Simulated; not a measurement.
# Monolayer TiCl2: what a tunnelling microscope would see, part 2 of 3

The task: relax monolayer TiCl2 and compute the vacuum tail of its states by energy, as an STM tip samples it.

DFT PBE+D3(BJ), scalar-relativistic, plane waves, PAW.

### Step 4. Relaxing the atoms

The COD entry's cell or inner coordinates are ideal or old and differ from later refinements, so a difference from it is no clean test against experiment.

File input.yaml:

```yaml
crystal:
  lattice:
    - [3.2423996507, 2.6e-09, 0.0]
    - [-1.6211998276, 2.8080004655, 0.0]
    - [0.0, 0.0, 23.213725188]
  atoms:
    - { symbol: Cl, position: [0.6666666667, 0.3333333333, 0.4307796323] }
    - { symbol: Ti, position: [0.0, 0.0, 0.4999999999], spin: -0.16 }
    - { symbol: Cl, position: [0.3333333333, 0.6666666667, 0.5692203677] }
basis:
  ecutwfc: 420
  fft_grid_basis: typed
kpoints:
  mp_grid: { grid: [9, 9, 1] }
hamiltonian:
  xc: pbe
  dispersion: d3bj
scf:
  occupations: { method: gaussian, width: 0.05 }
output:
  forces: true
  eigenvalues: true
  populations: true
efield:
  axis: 3
  dipole_correction: true
  ramp_width: 0.04
magnetization:
  spin_polarized: true
relax:
  adjacent_minimum: "off"
  f_tol: 0.04
  max_steps: 40
```

Command:

```
> dft run input.yaml --threads 1 --pin off --max-ram 2211MiB --backend cpu --events-out ev --progress --plain --runs-dir out
```

What it wrote:

```text
Warning: RAYON_NUM_THREADS=1 ignored (pool sized by the plan → 1); use --threads N
Engine: dft, aarch64-unknown-linux-gnu
Pseudopotentials: kind: paw
Pseudopotential: Cl, paw, valence charge 7, recommended cutoff 420 eV (normal), Cl.paw
Pseudopotential: Ti, paw, valence charge 12, recommended cutoff 420 eV (normal), Ti.paw
Functional definition: PBE
  parameter kappa = 0.804
  parameter beta = 0.06672455060314922
  exchange = pbe_x(kappa = kappa, mu = beta*pi^2/3)
  correlation = pbe_c(beta = beta)
Crystal: 3 atoms, lattice volume = 211.353 Å³
Basis set: ecut = 420 eV, 4229 PW (Γ), exchange–correlation on 48×48×320 points (8 copies of the dense FFT grid, shifted against one another)
Bands: 18, of which v1, the nominal top of the filled ones, is band 13 counted from 1 (12 counted from 0)
Symmetry: 6 space group operations
k-points: 12 of 81 (time reversal used)
Non-local potential: Cl, projectors of the file, l = 0: 2, l = 1: 2, l = 2: 2
Non-local potential: Ti, projectors of the file, l = 0: 3, l = 1: 2, l = 2: 3, l = 3: 1
PAW form: soft (Blöchl's): semilocal exchange-correlation on the pseudo side does not see the compensation charge
PAW one-centre angular grid: Cl, 110 points (default); XC on 64 Gauss nodes
PAW one-centre angular grid: Ti, 590 points (default); XC on 64 Gauss nodes
Initial density: superposition of atomic densities (neutral atoms: chi_scale 0, normalization atom)
Starting moments: Σ|m| = 0.16 μB on 1 of 3 sites
Initial wavefunctions: pseudopotential atomic-orbital guess
Functional: x = pbe(κ = 0.804, μ = 0.2195149727645171), c = pbe(β = 0.06672455060314922)
SCF iter   1: F=—  HF=-4663.733341 eV  |F-HF|=—  |Δ(HF+E_count)|=         —  Δρ=8.81e-3 (↑8.01e-3 ↓8.81e-3)  dr2=8.91e-1  dr2_m=2.54e-3  M=-0.101 μB ∫|m|=0.111 μB  β_m=0.82  ethr=3.10e-3  p=0.000 e·Å  D=7.41e-14 V/Å  ΔV_dip=-0.00 eV  dr2_dipole=4.58e-8  V_vac-E_F(+/−)=5.10/5.10 eV  ⟨swp⟩=9.7  Hψ=2989  notcnv=0
Mixer restart at iter 1: flushing history
efield: sawtooth ramp at fractional position 0.9800 (placed from the atoms, in the widest stretch of the axis that holds none; the zero of the levels goes with the place), width 0.0400; the density the first Hamiltonian is built on has a dipole p = 0.000 e·Å; the dipole correction subtracts the counter field D = 7.41e-14 V/Å, which shifts the + side's vacuum level by -0.00 eV against the − side's; the planar-averaged density in the ramp window peaks in size at 1.8e-6 e/Å³
preconditioner: auto → none  [insulator: Δε(μ)=0.073 eV  Ē_g=10.280 eV  σ=0.050 eV  W_gap=0.58  n_scr=14 (ndim 8)  ℏωp=10.8 eV  f_vac=0.704  D(μ)=1.12/eV (n_scr^D=6)  ε∞_Penn≈2.1]
SCF iter   2: F=—  HF=-4663.526628 eV  |F-HF|=—  |Δ(HF+E_count)|=   2.07e-1  Δρ=4.62e-3 (↑4.46e-3 ↓4.62e-3)  dr2=1.16e-1  dr2_m=2.33e-4  M=-0.100 μB ∫|m|=0.111 μB  β_m=1.00  ethr=3.10e-3  p=-0.000 e·Å  D=-8.40e-5 V/Å  ΔV_dip=0.00 eV  dr2_dipole=1.83e-7  V_vac-E_F(+/−)=4.28/4.28 eV  ⟨swp⟩=2.0  Hψ=860  notcnv=0  defer=16  κ⁻¹=1.0e0(r=1)
density mixer auto → broyden: gapped, with few screened modes (density of states about μ 1.10 of a free-electron gas's, 14 screened modes)
SCF iter   3: F=—  HF=-4663.558069 eV  |F-HF|=—  |Δ(HF+E_count)|=         —  Δρ=2.69e-3 (↑2.69e-3 ↓2.54e-3)  dr2=2.76e-2  dr2_m=1.19e-4  M=-0.088 μB ∫|m|=0.100 μB  β_m=1.00  ethr=4.46e-4  p=0.000 e·Å  D=1.43e-4 V/Å  ΔV_dip=-0.00 eV  dr2_dipole=4.50e-7  V_vac-E_F(+/−)=4.17/4.17 eV  ⟨swp⟩=2.2  Hψ=711  notcnv=0  defer=17  κ⁻¹=1.0e0(r=1)
SCF iter   4: F=—  HF=-4663.608491 eV  |F-HF|=—  |Δ(HF+E_count)|=   5.04e-2  Δρ=1.71e-3 (↑1.71e-3 ↓1.69e-3)  dr2=1.02e-2  dr2_m=3.91e-6  M=-0.086 μB ∫|m|=0.099 μB  β_m=1.00  ethr=1.06e-4  p=-0.000 e·Å  D=-1.08e-4 V/Å  ΔV_dip=0.00 eV  dr2_dipole=2.49e-7  V_vac-E_F(+/−)=4.12/4.12 eV  ⟨swp⟩=2.0  Hψ=568  notcnv=0  defer=17  κ⁻¹=8.1e-3(r=2)
SCF iter   5: F=—  HF=-4663.647898 eV  |F-HF|=—  |Δ(HF+E_count)|=   3.94e-2  Δρ=3.51e-4 (↑3.51e-4 ↓3.47e-4)  dr2=4.45e-4  dr2_m=1.67e-5  M=-0.090 μB ∫|m|=0.101 μB  β_m=1.00  ethr=3.91e-5  p=0.000 e·Å  D=3.89e-4 V/Å  ΔV_dip=-0.01 eV  dr2_dipole=3.62e-6  V_vac-E_F(+/−)=4.15/4.16 eV  ⟨swp⟩=3.0  Hψ=1002  notcnv=0  defer=17  κ⁻¹=6.1e-4(r=3)
SCF iter   6: F=—  HF=-4663.650442 eV  |F-HF|=—  |Δ(HF+E_count)|=   2.54e-3  Δρ=1.33e-4 (↑1.33e-4 ↓1.33e-4)  dr2=1.13e-4  dr2_m=6.83e-6  M=-0.094 μB ∫|m|=0.106 μB  β_m=1.00  ethr=1.71e-6  p=-0.001 e·Å  D=-4.97e-4 V/Å  ΔV_dip=0.01 eV  dr2_dipole=6.13e-6  V_vac-E_F(+/−)=4.16/4.15 eV  ⟨swp⟩=2.0  Hψ=602  notcnv=0  defer=17  κ⁻¹=3.3e-4(r=4)
SCF iter   7: F=—  HF=-4663.650721 eV  |F-HF|=—  |Δ(HF+E_count)|=   2.78e-4  Δρ=1.01e-4 (↑1.01e-4 ↓9.34e-5)  dr2=4.40e-5  dr2_m=2.66e-6  M=-0.095 μB ∫|m|=0.108 μB  β_m=1.00  ethr=4.33e-7  p=0.000 e·Å  D=2.85e-4 V/Å  ΔV_dip=-0.01 eV  dr2_dipole=1.99e-6  V_vac-E_F(+/−)=4.15/4.16 eV  ⟨swp⟩=2.3  Hψ=584  notcnv=0  defer=17  κ⁻¹=5.1e-5(r=5)
SCF iter   8: F=—  HF=-4663.650903 eV  |F-HF|=—  |Δ(HF+E_count)|=   1.83e-4  Δρ=4.50e-5 (↑3.57e-5 ↓4.50e-5)  dr2=6.56e-6  dr2_m=1.46e-7  M=-0.097 μB ∫|m|=0.110 μB  β_m=1.00  ethr=1.69e-7  p=-0.000 e·Å  D=-1.84e-5 V/Å  ΔV_dip=0.00 eV  dr2_dipole=9.80e-9  V_vac-E_F(+/−)=4.16/4.16 eV  ⟨swp⟩=2.5  Hψ=705  notcnv=0  defer=17  κ⁻¹=3.9e-6(r=6)
SCF iter   9: F=—  HF=-4663.650906 eV  |F-HF|=—  |Δ(HF+E_count)|=   2.60e-6  Δρ=2.96e-5 (↑2.55e-5 ↓2.96e-5)  dr2=2.73e-6  dr2_m=1.09e-7  M=-0.097 μB ∫|m|=0.110 μB  β_m=1.00  ethr=2.52e-8  p=0.000 e·Å  D=6.88e-8 V/Å  ΔV_dip=-0.00 eV  dr2_dipole=1.77e-13  V_vac-E_F(+/−)=4.16/4.16 eV  ⟨swp⟩=2.2  Hψ=522  notcnv=0  defer=17  κ⁻¹=7.2e-7(r=7)
SCF iter  10: F=—  HF=-4663.650925 eV  |F-HF|=—  |Δ(HF+E_count)|=   1.90e-5  Δρ=1.01e-5 (↑5.61e-6 ↓1.01e-5)  dr2=7.86e-8  dr2_m=8.18e-8  M=-0.096 μB ∫|m|=0.110 μB  β_m=1.00  ethr=1.05e-8  p=-0.000 e·Å  D=-2.85e-6 V/Å  ΔV_dip=0.00 eV  dr2_dipole=1.59e-10  V_vac-E_F(+/−)=4.16/4.16 eV  ⟨swp⟩=2.3  Hψ=758  notcnv=0  defer=17  κ⁻¹=2.6e-8(r=8)
SCF iter  11: F=-4663.650926 eV  HF=-4663.650926 eV  |F-HF|=4.24e-10  |Δ(HF+E_count)|=   7.05e-7  Δρ=3.48e-6 (↑3.48e-6 ↓2.90e-6)  dr2=6.22e-8  dr2_m=2.22e-9  M=-0.096 μB ∫|m|=0.110 μB  ethr=3.02e-10  p=0.000 e·Å  D=1.22e-6 V/Å  ΔV_dip=-0.00 eV  dr2_dipole=3.42e-11  V_vac-E_F(+/−)=4.16/4.16 eV  ⟨swp⟩=7.8  Hψ=1928  notcnv=0
SCF 1 converged in 11 iterations: F = -4663.650926 eV  dr2 = 6.22e-8
relax step   1: F+E_penalty+E_count = -4663.65092562 eV  Δ(F+E_penalty+E_count) = +0.000e0 eV  max|allowed force component| = 3.512e-2 eV/Å  Δτ_max = 0.0000 Å  (11 SCF iters, dr2 threshold 4.00e-5 eV, accepted)
Initial density: handed on by an earlier stage of this run
Starting moments: Σ|m| = 0.16 μB on 1 of 3 sites; this step starts from the density that it was given
Initial wavefunctions: those handed on with the density
iter 1 solved again at ethr=3.86e-11 eV; its pass at ethr=3.10e-3 eV (dr2=1.00e-8 eV) is discarded
SCF iter   1: F=—  HF=-4663.650926 eV  |F-HF|=—  |Δ(HF+E_count)|=         —  Δρ=3.37e-6 (↑1.89e-6 ↓3.37e-6)  dr2=1.00e-8  dr2_m=7.86e-9  M=-0.096 μB ∫|m|=0.109 μB  β_m=1.00  ethr=3.86e-11  p=0.000 e·Å  D=1.22e-6 V/Å  ΔV_dip=-0.00 eV  dr2_dipole=3.29e-11  V_vac-E_F(+/−)=4.16/4.16 eV  ⟨swp⟩=1.2  Hψ=1449  notcnv=0
efield: sawtooth ramp at fractional position 0.9800 (handed on by an earlier solve), width 0.0400; the density the first Hamiltonian is built on has a dipole p = 0.000 e·Å; the dipole correction subtracts the counter field D = 1.22e-6 V/Å, which shifts the + side's vacuum level by -0.00 eV against the − side's; the planar-averaged density in the ramp window peaks in size at 1.4e-6 e/Å³
preconditioner: auto → LDOS  [metal: Δε(μ)=0.039 eV  Ē_g=9.724 eV  σ=0.050 eV  W_gap=0.38  n_scr=12 (ndim 8)  ℏωp=10.8 eV  f_vac=0.711  D(μ)=1.59/eV (n_scr^D=8)]
spin=Collinear: LDOS preconditioning applied to the charge; magnetization (m = ρ↑ − ρ↓) channel mixes plain (no charge-response kernel on spin).
iter 2 did not close the SCF: its close was put off for a magnetic moment that had not settled (scf_convergence_deferred on its scf_iter line)
SCF iter   2: F=-4663.650926 eV  HF=-4663.650926 eV  |F-HF|=2.74e-8  |Δ(HF+E_count)|=   5.25e-8  Δρ=3.40e-6 (↑3.40e-6 ↓2.22e-6)  dr2=2.36e-8  dr2_m=5.78e-9  M=-0.096 μB ∫|m|=0.109 μB  β_m=0.53  ethr=3.85e-11  p=0.000 e·Å  D=7.62e-7 V/Å  ΔV_dip=-0.00 eV  dr2_dipole=1.28e-11  V_vac-E_F(+/−)=4.16/4.16 eV  ⟨swp⟩=2.4  Hψ=1506  notcnv=0
density mixer auto → msr1: a metal under ldos (density of states about μ 1.17 of a free-electron gas's, 14 screened modes)
iter 3 did not close the SCF: its close was put off for a magnetic moment that had not settled (scf_convergence_deferred on its scf_iter line)
SCF iter   3: F=-4663.650926 eV  HF=-4663.650926 eV  |F-HF|=2.03e-8  |Δ(HF+E_count)|=   1.12e-8  Δρ=2.77e-6 (↑2.77e-6 ↓1.32e-6)  dr2=5.88e-9  dr2_m=7.09e-9  M=-0.096 μB ∫|m|=0.109 μB  β_m=0.77  ethr=3.85e-11  p=0.000 e·Å  D=1.22e-7 V/Å  ΔV_dip=-0.00 eV  dr2_dipole=3.07e-13  V_vac-E_F(+/−)=4.16/4.16 eV  ⟨swp⟩=1.9  Hψ=1364  notcnv=0
iter 4 did not close the SCF: its close was put off for a magnetic moment that had not settled (scf_convergence_deferred on its scf_iter line)
SCF iter   4: F=-4663.650926 eV  HF=-4663.650926 eV  |F-HF|=1.06e-9  |Δ(HF+E_count)|=   2.42e-8  Δρ=9.35e-7 (↑9.35e-7 ↓2.91e-7)  dr2=1.07e-9  dr2_m=5.45e-10  M=-0.096 μB ∫|m|=0.109 μB  β_m=0.79  ethr=2.26e-11  p=-0.000 e·Å  D=-1.48e-7 V/Å  ΔV_dip=0.00 eV  dr2_dipole=3.24e-13  V_vac-E_F(+/−)=4.16/4.16 eV  ⟨swp⟩=2.4  Hψ=1403  notcnv=0
iter 5 did not close the SCF: its close was put off for a magnetic moment that had not settled (scf_convergence_deferred on its scf_iter line)
SCF iter   5: F=-4663.650926 eV  HF=-4663.650926 eV  |F-HF|=8.78e-10  |Δ(HF+E_count)|=   1.20e-9  Δρ=2.98e-7 (↑2.98e-7 ↓1.18e-7)  dr2=1.84e-10  dr2_m=2.88e-11  M=-0.096 μB ∫|m|=0.109 μB  β_m=0.89  ethr=4.10e-12  p=0.000 e·Å  D=8.51e-8 V/Å  ΔV_dip=-0.00 eV  dr2_dipole=1.19e-13  V_vac-E_F(+/−)=4.16/4.16 eV  ⟨swp⟩=1.0  Hψ=1278  notcnv=0
SCF iter   6: F=-4663.650926 eV  HF=-4663.650926 eV  |F-HF|=1.03e-10  |Δ(HF+E_count)|=  8.79e-10  Δρ=3.88e-8 (↑3.06e-8 ↓3.88e-8)  dr2=9.13e-12  dr2_m=7.12e-13  M=-0.096 μB ∫|m|=0.109 μB  ethr=1.00e-12  p=-0.000 e·Å  D=-1.80e-7 V/Å  ΔV_dip=0.00 eV  dr2_dipole=4.94e-13  V_vac-E_F(+/−)=4.16/4.16 eV  ⟨swp⟩=1.2  Hψ=1305  notcnv=0
SCF 2 converged in 6 iterations: F = -4663.650926 eV  dr2 = 9.13e-12
relax step   2: F+E_penalty+E_count = -4663.65092566 eV  Δ(F+E_penalty+E_count) = -3.914e-8 eV  max|allowed force component| = 3.527e-2 eV/Å  Δτ_max = 0.0000 Å  (6 SCF iters, accepted)
SCF converged after 6 iterations
Magnetization: -0.0962 μB (12.9519 up, 13.0481 down)
Absolute magnetization: 0.1120 μB (∫|ρ↑−ρ↓|, with the PAW one-centre terms)
Spin contamination: 0.0010 ħ² per cell (⟨S²⟩ above its minimum at these occupations)
Per-site moments (μB) at R_I (Å): [(-0.0031747244970737566, 1.017662877630677), (-0.06477290425472199, 1.017662877630677), (-0.0031747156630757495, 1.0176628788780537)]
Free energy (F): -4663.650926 eV
Harris-Foulkes:  -4663.650926 eV  (|F-HF|=1.03e-10)
Internal energy: -4663.648944 eV  (E = F + TS)
E sigma→0 (E₀):  -4663.649935 eV
Entropy (-TS):   -0.001982 eV (-0.661 meV/atom)
Fermi energy:    -0.558216 eV
Dipole field:    D = 0.000001 V/Å  (p = 0.000001 e·Å, saw-weighted, corrected)
Work function:   Φ+ = 4.1611 eV   Φ− = 4.1612 eV
Levels:          The Fermi level and band energies are counted from a zero that moves with the ramp; work functions are not
--- Per-component energies (eV) ---
  E_band       = -470.298964
  E_kinetic    = 597.538998
  E_local      = -18349.633730  (includes V_loc(G=0)·N_el)
  E_nonlocal   = 66.563102
  E_hartree    = 8873.932120
  E_xc         = -312.575970
  E_vxc        = -367.298384  (∫ρ·V_xc dr)
  E_paw        = -2366.760528  (= ΣΔE_a)
  E_vpaw       = -165.333591  (= ΣTr[D̂ρ^β])
  E_aug_tail   = 0.000293  (compensation charges beyond the density's cutoff)
  E_efield     = 0.000000  (sawtooth field / dipole correction)
  E_vefield    = 0.000000  (∫n·V_field dr)
  E_ewald      = 6828.029879
  E_disp       = -0.743107  (pairwise vdW)
  E_smearing   = -0.001982  (= −TS)
  E_closure    = -0.000000  (closes the sum)
  Σ components = -4663.650926   (vs F -4663.650926, Δ=0.00e0)
--- Forces (eV/Å), atoms counted from 1 ---
  atom   1  Cl     0.00000000    -0.00000000    -0.03527312
  atom   2  Ti     0.00000000    -0.00000000     0.00000184
  atom   3  Cl    -0.00000000    -0.00000000     0.03526828
  max |Σ_I F_I| component: 3.00e-6 eV/Å
--- Band table (eV; the first three rows and the last of 24) ---
  k-point 0 ↑: bands = ["-58.1812", "-34.5121", "-34.3813", "-34.3813", "-18.5341", "-18.0129", "-7.8374", "-5.7931", "-4.9675", "-4.9675", "-3.9172", "-3.9172", "-1.0050", "-0.3277", "-0.3277", "1.0544", "1.0544", "2.5925"]
  k-point 1 ↑: bands = ["-58.1785", "-34.5063", "-34.4070", "-34.3870", "-18.4202", "-17.9543", "-7.6800", "-6.0198", "-5.0704", "-4.9995", "-4.5900", "-4.0974", "-0.9217", "-0.3767", "-0.1523", "0.9513", "1.0965", "2.9724"]
  k-point 2 ↑: bands = ["-58.1715", "-34.4919", "-34.4711", "-34.4014", "-18.1175", "-17.7973", "-7.2769", "-6.5508", "-5.9321", "-5.3578", "-5.1152", "-4.4527", "-1.1122", "-0.1433", "0.2419", "1.0638", "1.2250", "3.7644"]
  k-point 11 ↓: bands = ["-58.2229", "-34.6222", "-34.6222", "-34.4762", "-17.3276", "-17.3276", "-7.1676", "-7.1415", "-7.1415", "-6.3912", "-6.0553", "-6.0553", "-0.0716", "-0.0716", "0.5980", "1.6365", "1.6365", "5.4731"]
--- Relaxed structure (2 steps of the walk, 2 accepted, 0 SCFs on fresh bases) ---
  F+E_penalty+E_count = -4663.65092566 eV   max|allowed force component| = 3.527e-2 eV/Å
  atoms:
    - { symbol: Cl, position: [0.6666666666666666, 0.3333333333333333, 0.43077963229999994] }
    - { symbol: Ti, position: [0.0, 0.0, 0.49999999989999994] }
    - { symbol: Cl, position: [0.3333333333333333, 0.6666666666666666, 0.5692203677] }
--- Löwdin populations: 3 sites ---
  site symbol       q [e]    m [muB]
     0     Cl      7.2177    -0.0031
     1     Ti     11.3913    -0.0878
     2     Cl      7.2177    -0.0031
  spilling = 0.006663 (of n_electrons = 26.000000)
```

Run time: 20 s. Hardware: 1 thread of Arm Neoverse V2, shared host; peak memory 0.45 GiB.

The steps of the relaxation:

```csv
step,energy from step 1 (eV/cell),largest force component (eV/Å)
1,0.0000,0.0351
2,0.0000,0.0353
```

Step 1 is the start.

From the log: work function 4.16 eV.

[end of part 2 of 3]
